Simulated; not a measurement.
# In₂H₆S₂: one molecule under many settings, part 2 of 2

Gaussian basis; the settings change from run to run.

## 7. r2SCANh/def2-mTZVPP

The input, in.yaml:

```yaml
crystal:
  periodic: [false, false, false]
  atoms:
    - {symbol: S, position_ang: [0.324946, 0.998988, -1.547110]}
    - {symbol: In, position_ang: [1.478364, -1.017340, -0.376431]}
    - {symbol: S, position_ang: [-0.165545, -0.898014, 1.635941]}
    - {symbol: In, position_ang: [-1.010963, 1.358291, 0.655783]}
    - {symbol: H, position_ang: [-0.626232, 0.261215, -2.142758]}
    - {symbol: H, position_ang: [2.945357, -0.384339, 0.227009]}
    - {symbol: H, position_ang: [1.049139, -2.409565, -1.272441]}
    - {symbol: H, position_ang: [-1.118762, -1.644109, 1.054074]}
    - {symbol: H, position_ang: [-2.660669, 1.130863, 0.265777]}
    - {symbol: H, position_ang: [-0.132336, 2.552808, 1.503158]}
basis:
  gaussian: {orbitals: def2-mTZVPP}
hamiltonian: {xc: {name: r2SCANh}}
output: {forces: true}
```

Run with:

```
$ dft run in.yaml --threads 4 --pin off --events-out ev --progress --plain --max-ram 11315MiB
```

The log of the run, shortened:

```text
Functional definition: r2SCANh
  name "r2SCANh"
  cite "Bursch, Neugebauer, Ehlert & Grimme, J. Chem. Phys. 156, 134105 (2022) doi:10.1063/5.0086040"
  cite "Furness, Kaplan, Ning, Perdew & Sun, J. Phys. Chem. Lett. 11, 8208 (2020) doi:10.1021/acs.jpclett.0c02405"
  cite "Furness, Kaplan, Ning, Perdew & Sun, J. Phys. Chem. Lett. 11, 9248 (2020) doi:10.1021/acs.jpclett.0c03077"
  parent r2scan
[...]
1638 factors; integrals over basis functions are off by at most 7.7e-4 eV
[...]
mean field -32120.24797159 eV, -1180.3973410701 hartree, gradient 6.7e-5 eV, S^2 0.000000; 0 other end points of the search recorded, 0 dependent functions left out
[...]
reference -32120.24799992 eV, -1180.3973421111 hartree; 40, 40 occupied and 116, 116 virtual orbitals, 1638 factors
Total energy: -32120.24799992 eV, -1180.3973421111 hartree
Atom 0 at     0.324946     0.998988    -1.547110 Å, force     0.052878     0.087337    -0.073305 eV/Å
Atom 1 at     1.478364    -1.017340    -0.376431 Å, force     0.098602    -0.071721    -0.027730 eV/Å
Atom 2 at    -0.165545    -0.898014     1.635941 Å, force     0.022895    -0.028325     0.120558 eV/Å
Atom 3 at    -1.010963     1.358291     0.655783 Å, force    -0.072791     0.091927     0.043304 eV/Å
Atom 4 at    -0.626232     0.261215    -2.142758 Å, force    -0.045528    -0.034854    -0.029873 eV/Å
Atom 5 at     2.945357    -0.384339     0.227009 Å, force    -0.035043    -0.017114    -0.015676 eV/Å
Atom 6 at     1.049139    -2.409565    -1.272441 Å, force     0.013046     0.029430     0.019653 eV/Å
Atom 7 at    -1.118762    -1.644109     1.054074 Å, force    -0.046040    -0.036450    -0.026935 eV/Å
Atom 8 at    -2.660669     1.130863     0.265777 Å, force     0.035307     0.008132     0.010470 eV/Å
Atom 9 at    -0.132336     2.552808     1.503158 Å, force    -0.023326    -0.028361    -0.020466 eV/Å
Dipole moment:    -0.208326    -0.162343    -0.128755 e Å
```

It took 2.9 s on 4 threads of Intel Xeon 6975P-C, shared host; peak memory 0.52 GiB.

Largest force 0.126 eV/Å, dipole 1.41 D.

## 8. wB97X-V/def2-SVPD

Options: finite nuclei.

Changes to in.yaml since step 7:

```diff
@@ -14,4 +14,4 @@
 basis:
-  gaussian: {orbitals: def2-mTZVPP}
-hamiltonian: {xc: {name: r2SCANh}}
+  gaussian: {orbitals: def2-SVPD, nuclear_model: gaussian}
+hamiltonian: {xc: {name: wB97X-V}}
 output: {forces: true}
```

The command is unchanged.

The log of the run, shortened:

```text
Functional definition: wB97X-V
  name "wB97X-V"
  cite "Mardirossian & Head-Gordon, Phys. Chem. Chem. Phys. 16, 9904 (2014) doi:10.1039/C3CP54374A"
  cite "Becke, J. Chem. Phys. 107, 8554 (1997) doi:10.1063/1.475007"
  cite "Vydrov & Van Voorhis, J. Chem. Phys. 133, 244103 (2010) doi:10.1063/1.3521275"
[...]
      + integral(e_c_pw_opposite_spin*poly(b97_u_opposite, cos0, cos1)) + vv10(b, c)
1820 factors; integrals over basis functions are off by at most 7.3e-4 eV
644 factors; integrals over basis functions are off by at most 8.4e-6 eV
[...]
mean field -32107.12693511 eV, -1179.9151518730 hartree, gradient 7.5e-5 eV, S^2 0.000000; 0 other end points of the search recorded, 0 dependent functions left out
[...]
reference -32107.12693141 eV, -1179.9151517371 hartree; 40, 40 occupied and 126, 126 virtual orbitals, 1820 factors
Total energy: -32107.12693141 eV, -1179.9151517371 hartree
Atom 0 at     0.324946     0.998988    -1.547110 Å, force     0.098918     0.105936    -0.005101 eV/Å
Atom 1 at     1.478364    -1.017340    -0.376431 Å, force     0.154140    -0.073704    -0.020370 eV/Å
Atom 2 at    -0.165545    -0.898014     1.635941 Å, force     0.080084     0.033513     0.116195 eV/Å
Atom 3 at    -1.010963     1.358291     0.655783 Å, force    -0.069471     0.139771     0.072325 eV/Å
Atom 4 at    -0.626232     0.261215    -2.142758 Å, force    -0.131904    -0.086642    -0.118967 eV/Å
Atom 5 at     2.945357    -0.384339     0.227009 Å, force     0.021431    -0.004729     0.000409 eV/Å
Atom 6 at     1.049139    -2.409565    -1.272441 Å, force    -0.000933    -0.005580    -0.003366 eV/Å
Atom 7 at    -1.118762    -1.644109     1.054074 Å, force    -0.142438    -0.127077    -0.050855 eV/Å
Atom 8 at    -2.660669     1.130863     0.265777 Å, force    -0.006498    -0.000322    -0.001012 eV/Å
Atom 9 at    -0.132336     2.552808     1.503158 Å, force    -0.003329     0.018834     0.010743 eV/Å
Dipole moment:    -0.209737    -0.163444    -0.129622 e Å
```

Run time: 6 s. Hardware: 4 threads of Intel Xeon 6975P-C, shared host; peak memory 0.85 GiB.

Largest force 0.198 eV/Å, dipole 1.42 D.

## 9. wPBEh/STO-3G

This run has charge -1, multiplicity 2, atoms shaken by 0.03 Å, high accuracy.

The input, in.yaml:

```yaml
crystal:
  periodic: [false, false, false]
  atoms:
    - {symbol: S, position_ang: [0.305999, 0.964159, -1.512542]}
    - {symbol: In, position_ang: [1.509020, -0.994089, -0.330472]}
    - {symbol: S, position_ang: [-0.175568, -0.930772, 1.661039]}
    - {symbol: In, position_ang: [-1.003062, 1.386337, 0.641304]}
    - {symbol: H, position_ang: [-0.639134, 0.264390, -2.153617]}
    - {symbol: H, position_ang: [2.894929, -0.359526, 0.200833]}
    - {symbol: H, position_ang: [1.028110, -2.424755, -1.284254]}
    - {symbol: H, position_ang: [-1.142327, -1.664353, 1.030697]}
    - {symbol: H, position_ang: [-2.744685, 1.146645, 0.190080]}
    - {symbol: H, position_ang: [-0.111704, 2.544545, 1.431182]}
basis:
  gaussian: {orbitals: STO-3G}
total_charge: -1
magnetization: {spin_polarized: true, initial_magnetization: 1}
hamiltonian: {xc: {name: wPBEh}}
accuracy: high
output: {forces: true}
```

Launched as before.

The log of the run, shortened:

```text
Functional definition: wPBEh
  name "wPBEh"
  cite "Heyd, Scuseria & Ernzerhof, J. Chem. Phys. 118, 8207 (2003) doi:10.1063/1.1564060"
  cite "Krukau, Vydrov, Izmaylov & Scuseria, J. Chem. Phys. 125, 224106 (2006) doi:10.1063/1.2404663"
  cite "Heyd & Scuseria, J. Chem. Phys. 120, 7274 (2004) doi:10.1063/1.1668634"
  cite "Ernzerhof & Perdew, J. Chem. Phys. 109, 3313 (1998) doi:10.1063/1.476928"
  cite "Perdew, Burke & Ernzerhof, Phys. Rev. Lett. 77, 3865 (1996) doi:10.1103/PhysRevLett.77.3865"
  parent pbe
[...]
1595 factors; integrals over basis functions are off by at most 2.2e-8 eV
100 factors; integrals over basis functions are off by at most 1.1e-9 eV
[...]
mean field -330887.39494788 eV, -12159.8874808027 hartree, gradient 4.5e-8 eV, S^2 0.756249; 1 other end points of the search recorded, 0 dependent functions left out
[...]
Atom 0 at     0.305999     0.964159    -1.512542 Å, force     0.107267    -0.104846     1.430491 eV/Å
Atom 1 at     1.509020    -0.994089    -0.330472 Å, force     1.296769    -2.228836    -0.697522 eV/Å
Atom 2 at    -0.175568    -0.930772     1.661039 Å, force     0.177414     0.196696    -1.337787 eV/Å
Atom 3 at    -1.003062     1.386337     0.641304 Å, force    -2.219298     1.772839     0.619543 eV/Å
Atom 4 at    -0.639134     0.264390    -2.153617 Å, force    -0.388845    -0.384020    -0.186168 eV/Å
Atom 5 at     2.894929    -0.359526     0.200833 Å, force    -1.465954    -0.693296    -0.676344 eV/Å
Atom 6 at     1.028110    -2.424755    -1.284254 Å, force     0.701935     2.100243     1.298591 eV/Å
Atom 7 at    -1.142327    -1.664353     1.030697 Å, force     0.297078     0.196366     0.141005 eV/Å
Atom 8 at    -2.744685     1.146645     0.190080 Å, force     2.673009     0.454374     0.513162 eV/Å
Atom 9 at    -0.111704     2.544545     1.431182 Å, force    -1.179375    -1.309519    -1.104971 eV/Å
Dipole moment:    -0.149460    -0.145932    -0.232098 e Å
```

It took 6 s on 4 threads of Intel Xeon 6975P-C, shared host; peak memory 0.73 GiB.

Largest force 2.907 eV/Å, ⟨S²⟩ 0.756.

## 10. SVWN5/ANO-RCC-VTZP

The input, in.yaml:

```yaml
crystal:
  periodic: [false, false, false]
  atoms:
    - {symbol: S, position_ang: [0.324946, 0.998988, -1.547110]}
    - {symbol: In, position_ang: [1.478364, -1.017340, -0.376431]}
    - {symbol: S, position_ang: [-0.165545, -0.898014, 1.635941]}
    - {symbol: In, position_ang: [-1.010963, 1.358291, 0.655783]}
    - {symbol: H, position_ang: [-0.626232, 0.261215, -2.142758]}
    - {symbol: H, position_ang: [2.945357, -0.384339, 0.227009]}
    - {symbol: H, position_ang: [1.049139, -2.409565, -1.272441]}
    - {symbol: H, position_ang: [-1.118762, -1.644109, 1.054074]}
    - {symbol: H, position_ang: [-2.660669, 1.130863, 0.265777]}
    - {symbol: H, position_ang: [-0.132336, 2.552808, 1.503158]}
basis:
  gaussian: {orbitals: ANO-RCC-VTZP}
hamiltonian: {xc: {name: SVWN5}}
output: {forces: true}
```

The command is unchanged.

The log of the run, shortened:

```text
Functional definition: SVWN5
  name "SVWN5"
  cite "Dirac, Proc. Camb. Phil. Soc. 26, 376 (1930) doi:10.1017/S0305004100016108"
  cite "Slater, Phys. Rev. 81, 385 (1951) doi:10.1103/PhysRev.81.385"
  cite "Vosko, Wilk & Nusair, Can. J. Phys. 58, 1200 (1980) doi:10.1139/p80-159"
[...]
2262 factors; their error is unknown
[...]
mean field -341492.91750692 eV, -12549.6332461662 hartree, gradient 5.2e-5 eV, S^2 0.000000; 0 other end points of the search recorded, 0 dependent functions left out
[...]
reference -341492.91761339 eV, -12549.6332500789 hartree; 68, 68 occupied and 220, 220 virtual orbitals, 2262 factors
Total energy: -341492.91761339 eV, -12549.6332500789 hartree
Relativity: scalar
Atom 0 at     0.324946     0.998988    -1.547110 Å, force     0.265461     0.123139     0.356892 eV/Å
Atom 1 at     1.478364    -1.017340    -0.376431 Å, force    -0.183437     0.105230     0.034292 eV/Å
Atom 2 at    -0.165545    -0.898014     1.635941 Å, force     0.319555     0.332668     0.005192 eV/Å
Atom 3 at    -1.010963     1.358291     0.655783 Å, force     0.102870    -0.167919    -0.084464 eV/Å
Atom 4 at    -0.626232     0.261215    -2.142758 Å, force    -0.245564    -0.207272    -0.115375 eV/Å
Atom 5 at     2.945357    -0.384339     0.227009 Å, force    -0.096285    -0.005833    -0.018383 eV/Å
Atom 6 at     1.049139    -2.409565    -1.272441 Å, force     0.002149     0.075254     0.045272 eV/Å
Atom 7 at    -1.118762    -1.644109     1.054074 Å, force    -0.235323    -0.167390    -0.182125 eV/Å
Atom 8 at    -2.660669     1.130863     0.265777 Å, force     0.087069    -0.005839     0.010103 eV/Å
Atom 9 at    -0.132336     2.552808     1.503158 Å, force    -0.016495    -0.082037    -0.051404 eV/Å
Dipole moment:    -0.195605    -0.152427    -0.120899 e Å
```

Wall time 5.5 s (4 threads of Intel Xeon 6975P-C, shared host); peak memory 0.92 GiB.

Largest force 0.462 eV/Å, dipole 1.33 D.

## 11. The runs in one table

```
               level  charge  multiplicity              geometry  functions  energy (eV)   time
      B3LYP/def2-SVP       0             1               relaxed        118   -32116.222  1.4 s
 CCSD(T)/def2-mTZVPP       0             1               relaxed        156   -32050.394  3 min
    wB97X/def2-TZVPP       0             1               relaxed        268   -32121.168  5.5 s
wB97M-V/ANO-RCC-VTZP       0             1               relaxed        288  -341862.129   30 s
    B3LYP/def2-TZVPP       0             1  shaken, point charge        268   -32123.336  5.5 s
 r2SCANh/def2-mTZVPP       0             1               relaxed        156   -32120.248  2.9 s
   wB97X-V/def2-SVPD       0             1               relaxed        166   -32107.127    6 s
        wPBEh/STO-3G      -1             2                shaken         78  -330887.395    6 s
  SVWN5/ANO-RCC-VTZP       0             1               relaxed        288  -341492.918  5.5 s
```

## 12. Results

The summary covers parts 1 to 2.

| quantity | value |
| --- | --- |
| runs | 9 |
| quickest | B3LYP/def2-SVP, 1.4 s |
| slowest | CCSD(T)/def2-mTZVPP, 3 min |
| spread of total energies, same state and geometry | 309811.7 eV |
| dipole, same state and geometry | 1.27 to 1.62 D |

What this shows: CCSD(T)/def2-mTZVPP took 135 times as long as B3LYP/def2-SVP. The jobs differ in tasks and options as well as level. Total energies at one charge and spin differ by 309812 eV between levels, so only differences within one level mean anything. Some of these runs are scalar-relativistic and others not, which shifts the totals of all-electron atoms past neon by eV; core potentials, where a basis has them, take the core out of the total altogether. At the PBE0-D4/def2-TZVP geometry and in the same state, runs without warnings or point charges leave forces up to 0.46 eV/Å (SVWN5/ANO-RCC-VTZP). At that geometry and state the dipole changes by 27 % between the lowest and highest value.
